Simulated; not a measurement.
# C₂H₈ClGeNSi: single points with varied inputs

Aim: run C₂H₈ClGeNSi under a spread of inputs, and see what each costs and gives.

The runs use an electronic-structure code, Gaussian basis; the settings change from run to run.

### Step 1. The geometry

The geometry comes from an earlier relaxation with PBE0-D4 in a triple-zeta def2 set; it is a stationary point, not always the lowest conformer.

SMILES `C=C[N]([GeH3])[SiH2]Cl`, 14 atoms, charge 0, spin multiplicity 1.

Atoms are counted from 1 here; the program's logs count them from 0.

Bond lengths: C1–C2 1.332 Å, C1–H7 1.081 Å, C1–H8 1.084 Å, C2–N3 1.394 Å, C2–H9 1.089 Å, N3–Ge4 1.865 Å, N3–Si5 1.716 Å, Ge4–H10 1.532 Å, Ge4–H11 1.535 Å, Ge4–H12 1.535 Å, Si5–Cl6 2.063 Å, Si5–H13 1.480 Å, Si5–H14 1.477 Å. Angles: C2–C1–H7 119.7°, C2–C1–H8 123.2°, H7–C1–H8 117.1°, C1–C2–N3 127.1°, C1–C2–H9 118.8°, N3–C2–H9 114.1°, C2–N3–Ge4 118.6°, C2–N3–Si5 119.8°, Ge4–N3–Si5 121.0°, N3–Ge4–H10 105.0°, N3–Ge4–H11 109.4°, N3–Ge4–H12 108.4°, H10–Ge4–H11 111.4°, H10–Ge4–H12 111.8°, H11–Ge4–H12 110.6°, N3–Si5–Cl6 112.8°, N3–Si5–H13 108.5°, N3–Si5–H14 109.2° and more.

### Step 2. B3LYP5/def2-TZVPD

Options: density fitting with def2-universal-jkfit, finite nuclei.

in.yaml

```yaml
crystal:
  periodic: [false, false, false]
  atoms:
    - {symbol: C, position_ang: [-0.686746, -2.105139, -0.096199]}
    - {symbol: C, position_ang: [-0.941910, -0.841134, 0.236881]}
    - {symbol: N, position_ang: [-0.144722, 0.273489, -0.017299]}
    - {symbol: Ge, position_ang: [1.477960, 0.028438, -0.904010]}
    - {symbol: Si, position_ang: [-0.552147, 1.788975, 0.677243]}
    - {symbol: Cl, position_ang: [0.301000, 2.072409, 2.533677]}
    - {symbol: H, position_ang: [-1.404279, -2.877290, 0.142954]}
    - {symbol: H, position_ang: [0.219299, -2.414235, -0.605228]}
    - {symbol: H, position_ang: [-1.872696, -0.613444, 0.754046]}
    - {symbol: H, position_ang: [2.099741, 1.426579, -0.986255]}
    - {symbol: H, position_ang: [2.361860, -0.931262, -0.096041]}
    - {symbol: H, position_ang: [1.186498, -0.548482, -2.295812]}
    - {symbol: H, position_ang: [-2.018206, 1.839127, 0.869972]}
    - {symbol: H, position_ang: [-0.038550, 2.872869, -0.184830]}
basis:
  gaussian: {orbitals: def2-TZVPD, fitting: {mean_field: def2-universal-jkfit}, nuclear_model: gaussian}
hamiltonian: {xc: {name: B3LYP5}}
output: {forces: true}
```

Command:

```sh
> dft run in.yaml --threads 4 --pin off --events-out ev --progress --plain --max-ram 11315MiB
```

Standard output:

```text
Functional definition: B3LYP5
  name "B3LYP5"
  cite "Stephens, Devlin, Chabalowski & Frisch, J. Phys. Chem. 98, 11623 (1994) doi:10.1021/j100096a001"
  cite "Becke, Phys. Rev. A 38, 3098 (1988) doi:10.1103/PhysRevA.38.3098"
  cite "Lee, Yang & Parr, Phys. Rev. B 37, 785 (1988) doi:10.1103/PhysRevB.37.785"
  cite "Vosko, Wilk & Nusair, Can. J. Phys. 58, 1200 (1980) doi:10.1139/p80-159"
  parameter a0 = 0.2
  parameter ax = 0.72
  parameter ac = 0.81
  exchange = (1 - a0 - ax)*slater_x + ax*b88_x + a0*exact_x
  correlation = (1 - ac)*vwn5_c + ac*lyp_c
893 factors; integrals over basis functions are off by at most 5.8e-1 eV
mean field evaluation 1: about -80598.9226 eV, gradient 7.1e1 eV
mean field evaluation 2: about -80577.0875 eV, gradient 1.2e2 eV
mean field evaluation 4: about -80608.9370 eV, gradient 1.2e1 eV
mean field evaluation 8: about -80609.2807 eV, gradient 2.5e-1 eV
mean field evaluation 16: about -80609.2808 eV, gradient 6.2e-5 eV
mean field -80609.28081269 eV, -2962.3364309332 hartree, gradient 6.2e-5 eV, S^2 0.000000; 0 other end points of the search recorded, 0 dependent functions left out
the calculation of the forces begins
reference -80609.28116109 eV, -2962.3364437367 hartree; 45, 45 occupied and 281, 281 virtual orbitals, 893 factors
Total energy: -80609.28116109 eV, -2962.3364437367 hartree
Atom 0 at    -0.686746    -2.105139    -0.096199 Å, force     0.004304    -0.215227    -0.034442 eV/Å
Atom 1 at    -0.941910    -0.841134     0.236881 Å, force    -0.223821    -0.081105     0.096722 eV/Å
Atom 2 at    -0.144722     0.273489    -0.017299 Å, force    -0.047962     0.126993     0.032360 eV/Å
Atom 3 at     1.477960     0.028438    -0.904010 Å, force     0.281915    -0.006644    -0.167405 eV/Å
Atom 4 at    -0.552147     1.788975     0.677243 Å, force    -0.224399     0.203591    -0.207358 eV/Å
Atom 5 at     0.301000     2.072409     2.533677 Å, force     0.116032     0.068118     0.290280 eV/Å
Atom 6 at    -1.404279    -2.877290     0.142954 Å, force     0.027817     0.004581    -0.012773 eV/Å
Atom 7 at     0.219299    -2.414235    -0.605228 Å, force    -0.067627    -0.017106     0.028986 eV/Å
Atom 8 at    -1.872696    -0.613444     0.754046 Å, force     0.033140    -0.035769    -0.028046 eV/Å
Atom 9 at     2.099741     1.426579    -0.986255 Å, force     0.027922     0.011094    -0.014636 eV/Å
Atom 10 at     2.361860    -0.931262    -0.096041 Å, force     0.032490    -0.018640     0.009996 eV/Å
Atom 11 at     1.186498    -0.548482    -2.295812 Å, force     0.007473    -0.008265    -0.036226 eV/Å
Atom 12 at    -2.018206     1.839127     0.869972 Å, force     0.076513     0.017770    -0.012079 eV/Å
Atom 13 at    -0.038550     2.872869    -0.184830 Å, force    -0.043797    -0.049389     0.054621 eV/Å
Dipole moment:     0.023119    -0.041572    -0.318981 e Å
```

Wall time 6 s (4 threads of Intel Xeon Platinum 8488C, shared host); peak memory 0.86 GiB.

Largest force 0.367 eV/Å, dipole 1.55 D.

### Step 3. rPW86-PBE/6-31G

Set apart from the defaults: density fitting with cc-pVTZ-jkfit.

Changes to in.yaml since step 2:

```diff
@@ -18,4 +18,3 @@
 basis:
-  gaussian: {orbitals: def2-TZVPD, fitting: {mean_field: def2-universal-jkfit}, nuclear_model: gaussian}
-hamiltonian: {xc: {name: B3LYP5}}
-output: {forces: true}
+  gaussian: {orbitals: 6-31G, fitting: {mean_field: cc-pVTZ-jkfit}}
+hamiltonian: {xc: {name: rPW86-PBE}}
```

The command is unchanged.

Standard output:

```text
Functional definition: rPW86-PBE
  name "rPW86-PBE"
  cite "Murray, Lee & Langreth, J. Chem. Theory Comput. 5, 2754 (2009) doi:10.1021/ct900365q"
  cite "Perdew, Burke & Ernzerhof, Phys. Rev. Lett. 77, 3865 (1996) doi:10.1103/PhysRevLett.77.3865"
  parent pbe
  exchange = rpw86_x
  correlation = pbe_c
926 factors; integrals over basis functions are off by at most 2.6e-2 eV
mean field evaluation 1: about -80638.3733 eV, gradient 6.9e1 eV
mean field evaluation 2: about -80595.5349 eV, gradient 1.4e2 eV
mean field evaluation 4: about -80648.4832 eV, gradient 1.6e1 eV
mean field evaluation 8: about -80649.2028 eV, gradient 1.1e-1 eV
mean field evaluation 16: about -80649.2055 eV, gradient 2.8e-5 eV
mean field -80649.20549793 eV, -2963.8036360542 hartree, gradient 2.8e-5 eV, S^2 0.000000; 0 other end points of the search recorded, 0 dependent functions left out
reference -80649.20562160 eV, -2963.8036405989 hartree; 45, 45 occupied and 53, 53 virtual orbitals, 926 factors
Total energy: -80649.20562160 eV, -2963.8036405989 hartree
```

Run time: 1.8 s. Hardware: 4 threads of Intel Xeon Platinum 8488C, shared host.

### Step 4. B97/def2-SVP

Options: atoms shaken by 0.15 Å, relativity set to scalar.

in.yaml

```yaml
crystal:
  periodic: [false, false, false]
  atoms:
    - {symbol: C, position_ang: [-0.744558, -2.153046, -0.210887]}
    - {symbol: C, position_ang: [-0.926322, -1.057144, 0.082865]}
    - {symbol: N, position_ang: [-0.117915, 0.240138, -0.081473]}
    - {symbol: Ge, position_ang: [1.623447, -0.120782, -1.013089]}
    - {symbol: Si, position_ang: [-0.553367, 1.844725, 0.605722]}
    - {symbol: Cl, position_ang: [0.244376, 2.015811, 2.615995]}
    - {symbol: H, position_ang: [-1.436327, -3.022488, 0.010286]}
    - {symbol: H, position_ang: [0.272203, -2.476217, -0.832016]}
    - {symbol: H, position_ang: [-1.936646, -0.533812, 0.610002]}
    - {symbol: H, position_ang: [2.109982, 1.321036, -0.830444]}
    - {symbol: H, position_ang: [2.558026, -0.886842, -0.012047]}
    - {symbol: H, position_ang: [1.084675, -0.480722, -2.305691]}
    - {symbol: H, position_ang: [-1.965767, 1.966223, 0.815854]}
    - {symbol: H, position_ang: [-0.092128, 3.097214, -0.193513]}
basis:
  gaussian: {orbitals: def2-SVP}
hamiltonian: {xc: {name: B97}, pseudopotentials: {relativity: scalar}}
output: {forces: true}
```

Launched as before.

Standard output:

```text
Functional definition: B97
  name "B97"
  cite "Becke, J. Chem. Phys. 107, 8554 (1997) doi:10.1063/1.475007"
  parameter cx = 0.1943
  parameter cx0 = 0.8094
  parameter cx1 = 0.5073
  parameter cx2 = 0.7481
  parameter css0 = 0.1737
  parameter css1 = 2.3487
  parameter css2 = -2.4868
  parameter cos0 = 0.9454
  parameter cos1 = 0.7471
  parameter cos2 = -4.5961
  exchange = spin_sum(e_x_unif_s*poly(b97_u_x, cx0, cx1, cx2)) + cx*exact_x
  correlation = spin_sum(e_c_pw_same_spin*poly(b97_u_same, css0, css1, css2))
      + integral(e_c_pw_opposite_spin*poly(b97_u_opposite, cos0, cos1, cos2))
1485 factors; integrals over basis functions are off by at most 1.3e-3 eV
mean field evaluation 1: about -81095.6666 eV, gradient 6.0e1 eV
mean field evaluation 2: about -81076.6593 eV, gradient 1.0e2 eV
mean field evaluation 4: about -81104.0823 eV, gradient 7.5e0 eV
mean field evaluation 8: about -81104.3531 eV, gradient 6.3e-1 eV
mean field evaluation 16: about -81104.3541 eV, gradient 9.7e-5 eV
mean field -81104.35412783 eV, -2980.5300396920 hartree, gradient 1.8e-5 eV, S^2 0.000000; 0 other end points of the search recorded, 0 dependent functions left out
the calculation of the forces begins
reference -81104.35415419 eV, -2980.5300406609 hartree; 45, 45 occupied and 105, 105 virtual orbitals, 1485 factors
Total energy: -81104.35415419 eV, -2980.5300406609 hartree
Relativity: scalar
Atom 0 at    -0.744558    -2.153046    -0.210887 Å, force     4.996467   -19.281485    -6.151376 eV/Å
Atom 1 at    -0.926322    -1.057144     0.082865 Å, force    -5.255815    23.185289     6.540495 eV/Å
Atom 2 at    -0.117915     0.240138    -0.081473 Å, force     0.477314    -1.968040    -0.668994 eV/Å
Atom 3 at     1.623447    -0.120782    -1.013089 Å, force    -1.024768     1.906738     3.535609 eV/Å
Atom 4 at    -0.553367     1.844725     0.605722 Å, force     1.782490    -0.913638     0.156347 eV/Å
Atom 5 at     0.244376     2.015811     2.615995 Å, force    -0.229022     0.056144    -0.983734 eV/Å
Atom 6 at    -1.436327    -3.022488     0.010286 Å, force     0.726334     1.024820    -0.355655 eV/Å
Atom 7 at     0.272203    -2.476217    -0.832016 Å, force    -2.426192     0.573686     1.645533 eV/Å
Atom 8 at    -1.936646    -0.533812     0.610002 Å, force     2.132961    -2.347041    -1.125433 eV/Å
Atom 9 at     2.109982     1.321036    -0.830444 Å, force     0.330024     0.118308    -0.587985 eV/Å
Atom 10 at     2.558026    -0.886842    -0.012047 Å, force    -0.407883    -0.290843    -0.834352 eV/Å
Atom 11 at     1.084675    -0.480722    -2.305691 Å, force     0.075812    -0.794563    -1.621554 eV/Å
Atom 12 at    -1.965767     1.966223     0.815854 Å, force    -1.141414    -0.120359     0.014173 eV/Å
Atom 13 at    -0.092128     3.097214    -0.193513 Å, force    -0.036310    -1.149016     0.436926 eV/Å
Dipole moment:     0.101390    -0.344258    -0.620128 e Å
```

Wall time 4.4 s (4 threads of Intel Xeon Platinum 8488C, shared host); peak memory 0.54 GiB.

Largest force 24.657 eV/Å, dipole 3.44 D.

### Step 5. CCSD/STO-3G

Set apart from the defaults: charge +1, multiplicity 2, atoms shaken by 0.08 Å, the search for lower states set to full.

in.yaml

```yaml
crystal:
  periodic: [false, false, false]
  atoms:
    - {symbol: C, position_ang: [-0.612112, -2.048504, -0.213653]}
    - {symbol: C, position_ang: [-1.003181, -0.740281, 0.197957]}
    - {symbol: N, position_ang: [-0.070234, 0.218842, 0.003402]}
    - {symbol: Ge, position_ang: [1.498769, 0.073631, -0.967366]}
    - {symbol: Si, position_ang: [-0.506394, 1.790386, 0.629022]}
    - {symbol: Cl, position_ang: [0.402064, 2.056053, 2.671176]}
    - {symbol: H, position_ang: [-1.289140, -2.990216, 0.141547]}
    - {symbol: H, position_ang: [0.228642, -2.271837, -0.613602]}
    - {symbol: H, position_ang: [-1.833058, -0.764117, 0.822477]}
    - {symbol: H, position_ang: [1.869519, 1.513349, -1.062909]}
    - {symbol: H, position_ang: [2.362493, -0.997214, 0.050639]}
    - {symbol: H, position_ang: [1.373998, -0.548587, -2.501179]}
    - {symbol: H, position_ang: [-2.062169, 1.864517, 0.810103]}
    - {symbol: H, position_ang: [-0.087514, 2.759525, -0.099796]}
basis:
  gaussian: {orbitals: STO-3G}
total_charge: 1
magnetization: {spin_polarized: true, initial_magnetization: 1}
hamiltonian: {xc: {name: HF}}
correlation: {method: ccsd}
scf: {lower_state_search: full}
```

The command is unchanged.

Standard output:

```text
Functional definition: HF
  name "HF"
  cite "Fock, Z. Phys. 61, 126 (1930) doi:10.1007/BF01340294"
  parent pbe
  exchange = exact_x
  correlation = 0
693 factors; integrals over basis functions are off by at most 4.9e-5 eV
mean field evaluation 1: about -79588.3221 eV, gradient 1.5e1 eV
mean field evaluation 2: about -79588.4597 eV, gradient 1.5e1 eV
mean field evaluation 4: about -79591.2656 eV, gradient 2.8e0 eV
mean field evaluation 8: about -79591.6983 eV, gradient 3.9e-1 eV
mean field evaluation 16: about -79588.3221 eV, gradient 1.5e1 eV
mean field evaluation 32: about -79586.1985 eV, gradient 2.2e1 eV
mean field evaluation 64: about -79482.8914 eV, gradient 8.0e1 eV
mean field evaluation 96: about -79591.6991 eV, gradient 1.2e-1 eV
mean field -79591.69928338 eV, -2924.9409994727 hartree, gradient 2.9e-6 eV, S^2 1.025442; 5 other end points of the search recorded, 0 dependent functions left out
22 core orbitals not correlated: weight in the atoms' cores, before any rotation towards them, 1.000 or more for the frozen orbitals, at most 0.000 for the correlated occupied ones
reference -79591.69928338 eV, -2924.9409994727 hartree; 23, 22 occupied and 14, 15 virtual orbitals, 693 factors
second order -6.18930144 eV of doubles, -0.00000000 eV of singles
cycle   1  -7.45151043 eV  change    -1.3e0 eV  update   1.2e-1
cycle   2  -8.31836146 eV  change   -8.7e-1 eV  update   6.0e-2
cycle   3  -8.48244959 eV  change   -1.6e-1 eV  update   2.9e-2
cycle   4  -8.54258294 eV  change   -6.0e-2 eV  update   1.7e-2
cycle   5  -8.55702695 eV  change   -1.4e-2 eV  update   6.0e-3
cycle   6  -8.56183124 eV  change   -4.8e-3 eV  update   3.1e-3
cycle   7  -8.56359721 eV  change   -1.8e-3 eV  update   1.5e-3
cycle   8  -8.56457087 eV  change   -9.7e-4 eV  update   6.4e-4
cycle   9  -8.56507699 eV  change   -5.1e-4 eV  update   2.8e-4
cycle  10  -8.56516857 eV  change   -9.2e-5 eV  update   1.6e-4
cycle  11  -8.56519220 eV  change   -2.4e-5 eV  update   9.9e-5
cycle  12  -8.56519759 eV  change   -5.4e-6 eV  update   6.4e-5
cycle  13  -8.56518660 eV  change    1.1e-5 eV  update   3.9e-5
cycle  14  -8.56521608 eV  change   -2.9e-5 eV  update   2.0e-5
cycle  15  -8.56523368 eV  change   -1.8e-5 eV  update   9.6e-6
Total energy: -79600.26451706 eV, -2925.2557660047 hartree
```

Run time: 2.2 s. Hardware: 4 threads of Intel Xeon Platinum 8488C, shared host.

⟨S²⟩ 1.025, T1 0.023. The spin excess of 0.28 shows a contaminated determinant.

### Step 6. PBE0-DH/def2-mTZVPP

in.yaml

```yaml
crystal:
  periodic: [false, false, false]
  atoms:
    - {symbol: C, position_ang: [-0.686746, -2.105139, -0.096199]}
    - {symbol: C, position_ang: [-0.941910, -0.841134, 0.236881]}
    - {symbol: N, position_ang: [-0.144722, 0.273489, -0.017299]}
    - {symbol: Ge, position_ang: [1.477960, 0.028438, -0.904010]}
    - {symbol: Si, position_ang: [-0.552147, 1.788975, 0.677243]}
    - {symbol: Cl, position_ang: [0.301000, 2.072409, 2.533677]}
    - {symbol: H, position_ang: [-1.404279, -2.877290, 0.142954]}
    - {symbol: H, position_ang: [0.219299, -2.414235, -0.605228]}
    - {symbol: H, position_ang: [-1.872696, -0.613444, 0.754046]}
    - {symbol: H, position_ang: [2.099741, 1.426579, -0.986255]}
    - {symbol: H, position_ang: [2.361860, -0.931262, -0.096041]}
    - {symbol: H, position_ang: [1.186498, -0.548482, -2.295812]}
    - {symbol: H, position_ang: [-2.018206, 1.839127, 0.869972]}
    - {symbol: H, position_ang: [-0.038550, 2.872869, -0.184830]}
basis:
  gaussian: {orbitals: def2-mTZVPP}
hamiltonian: {xc: {name: PBE0-DH}}
```

Launched as before.

Standard output:

```text
Functional definition: PBE0-DH
  name "PBE0-DH"
  cite "Brémond & Adamo, J. Chem. Phys. 135, 024106 (2011) doi:10.1063/1.3604569"
  cite "Perdew, Burke & Ernzerhof, Phys. Rev. Lett. 77, 3865 (1996) doi:10.1103/PhysRevLett.77.3865"
  parameter a = 1/2
  parameter c = 1/8
  exchange = (1 - a)*pbe_x + a*exact_x
  correlation = (1 - c)*pbe_c + c*(mp2_os + mp2_ss)
1784 factors; integrals over basis functions are off by at most 1.7e-3 eV
mean field evaluation 1: about -80583.2438 eV, gradient 5.1e1 eV
mean field evaluation 2: about -80583.2465 eV, gradient 5.1e1 eV
mean field evaluation 4: about -80588.5554 eV, gradient 8.7e0 eV
mean field evaluation 8: about -80588.7124 eV, gradient 6.3e-1 eV
mean field evaluation 16: about -80588.7133 eV, gradient 6.8e-5 eV
mean field -80588.71333907 eV, -2961.5805902191 hartree, gradient 1.4e-6 eV, S^2 0.000000; 0 other end points of the search recorded, 0 dependent functions left out
22 core orbitals not correlated: weight in the atoms' cores, before any rotation towards them, 1.000 or more for the frozen orbitals, at most 0.000 for the correlated occupied ones
reference -80588.71336207 eV, -2961.5805910644 hartree; 23, 23 occupied and 147, 147 virtual orbitals, 1784 factors
second order -32.28999931 eV of doubles, -0.00000000 eV of singles
Total energy: -80592.74961199 eV, -2961.7289205129 hartree
```

Run time: 4.1 s. Hardware: 4 threads of Intel Xeon Platinum 8488C, shared host; peak memory 0.63 GiB.

### Step 7. B2PLYP/def2-TZVPP

This run has atoms shaken by 0.03 Å.

in.yaml

```yaml
crystal:
  periodic: [false, false, false]
  atoms:
    - {symbol: C, position_ang: [-0.724541, -2.080257, -0.049916]}
    - {symbol: C, position_ang: [-0.926095, -0.837709, 0.255147]}
    - {symbol: N, position_ang: [-0.141335, 0.258587, 0.042954]}
    - {symbol: Ge, position_ang: [1.536482, 0.002907, -0.961441]}
    - {symbol: Si, position_ang: [-0.536773, 1.798240, 0.652415]}
    - {symbol: Cl, position_ang: [0.279974, 2.048186, 2.525305]}
    - {symbol: H, position_ang: [-1.408282, -2.847648, 0.154553]}
    - {symbol: H, position_ang: [0.228841, -2.401014, -0.651700]}
    - {symbol: H, position_ang: [-1.875900, -0.620141, 0.771798]}
    - {symbol: H, position_ang: [2.120388, 1.472417, -1.000692]}
    - {symbol: H, position_ang: [2.367850, -0.976251, -0.122528]}
    - {symbol: H, position_ang: [1.233026, -0.610946, -2.333741]}
    - {symbol: H, position_ang: [-2.036433, 1.853242, 0.862024]}
    - {symbol: H, position_ang: [-0.019406, 2.872119, -0.132861]}
basis:
  gaussian: {orbitals: def2-TZVPP}
hamiltonian: {xc: {name: B2PLYP}}
output: {forces: true}
```

Launched as before.

Standard output:

```text
Functional definition: B2PLYP
  name "B2PLYP"
  cite "Grimme, J. Chem. Phys. 124, 034108 (2006) doi:10.1063/1.2148954"
  cite "Becke, Phys. Rev. A 38, 3098 (1988) doi:10.1103/PhysRevA.38.3098"
  cite "Lee, Yang & Parr, Phys. Rev. B 37, 785 (1988) doi:10.1103/PhysRevB.37.785"
  parameter a = 0.53
  parameter c = 0.27
  exchange = (1 - a)*b88_x + a*exact_x
  correlation = (1 - c)*lyp_c + c*(mp2_os + mp2_ss)
1994 factors; integrals over basis functions are off by at most 1.1e-3 eV
mean field evaluation 1: about -80579.5765 eV, gradient 5.5e1 eV
mean field evaluation 2: about -80579.7902 eV, gradient 5.5e1 eV
mean field evaluation 4: about -80585.9981 eV, gradient 9.3e0 eV
mean field evaluation 8: about -80586.1846 eV, gradient 6.3e-1 eV
mean field evaluation 16: about -80586.1855 eV, gradient 3.1e-4 eV
mean field -80586.18550368 eV, -2961.4876939820 hartree, gradient 2.5e-6 eV, S^2 0.000000; 0 other end points of the search recorded, 0 dependent functions left out
22 core orbitals not correlated: weight in the atoms' cores, before any rotation towards them, 1.000 or more for the frozen orbitals, at most 0.000 for the correlated occupied ones
reference -80586.18571760 eV, -2961.4877018431 hartree; 23, 23 occupied and 292, 292 virtual orbitals, 1994 factors
second order -36.79237720 eV of doubles, -0.00000000 eV of singles
the calculation of the forces begins
Total energy: -80596.11965944 eV, -2961.8527674725 hartree
Atom 0 at    -0.724541    -2.080257    -0.049916 Å, force     3.456059    -2.268333    -2.483260 eV/Å
Atom 1 at    -0.926095    -0.837709     0.255147 Å, force    -1.992645     1.504320     1.394682 eV/Å
Atom 2 at    -0.141335     0.258587     0.042954 Å, force     2.002074     0.492240    -1.627806 eV/Å
Atom 3 at     1.536482     0.002907    -0.961441 Å, force    -0.844485     0.695652     0.933363 eV/Å
Atom 4 at    -0.536773     1.798240     0.652415 Å, force    -1.300153    -0.471936     0.946377 eV/Å
Atom 5 at     0.279974     2.048186     2.525305 Å, force     0.144564     0.146716     0.303542 eV/Å
Atom 6 at    -1.408282    -2.847648     0.154553 Å, force    -0.797006    -0.716433     0.280376 eV/Å
Atom 7 at     0.228841    -2.401014    -0.651700 Å, force    -1.885491     0.529096     1.303137 eV/Å
Atom 8 at    -1.875900    -0.620141     0.771798 Å, force     0.423594     0.054490    -0.136885 eV/Å
Atom 9 at     2.120388     1.472417    -1.000692 Å, force    -0.249555    -0.892216    -0.069756 eV/Å
Atom 10 at     2.367850    -0.976251    -0.122528 Å, force     0.064957     0.173002    -0.116100 eV/Å
Atom 11 at     1.233026    -0.610946    -2.333741 Å, force    -0.020884     0.189892     0.084673 eV/Å
Atom 12 at    -2.036433     1.853242     0.862024 Å, force     0.704877     0.046031    -0.207795 eV/Å
Atom 13 at    -0.019406     2.872119    -0.132861 Å, force     0.294095     0.517480    -0.604547 eV/Å
Dipole moment:     0.123550    -0.041987    -0.451391 e Å
```

Run time: 25 s. Hardware: 4 threads of Intel Xeon Platinum 8488C, shared host; peak memory 1.5 GiB.

Largest force 4.822 eV/Å, dipole 2.26 D.

[end of part 1 of 2]
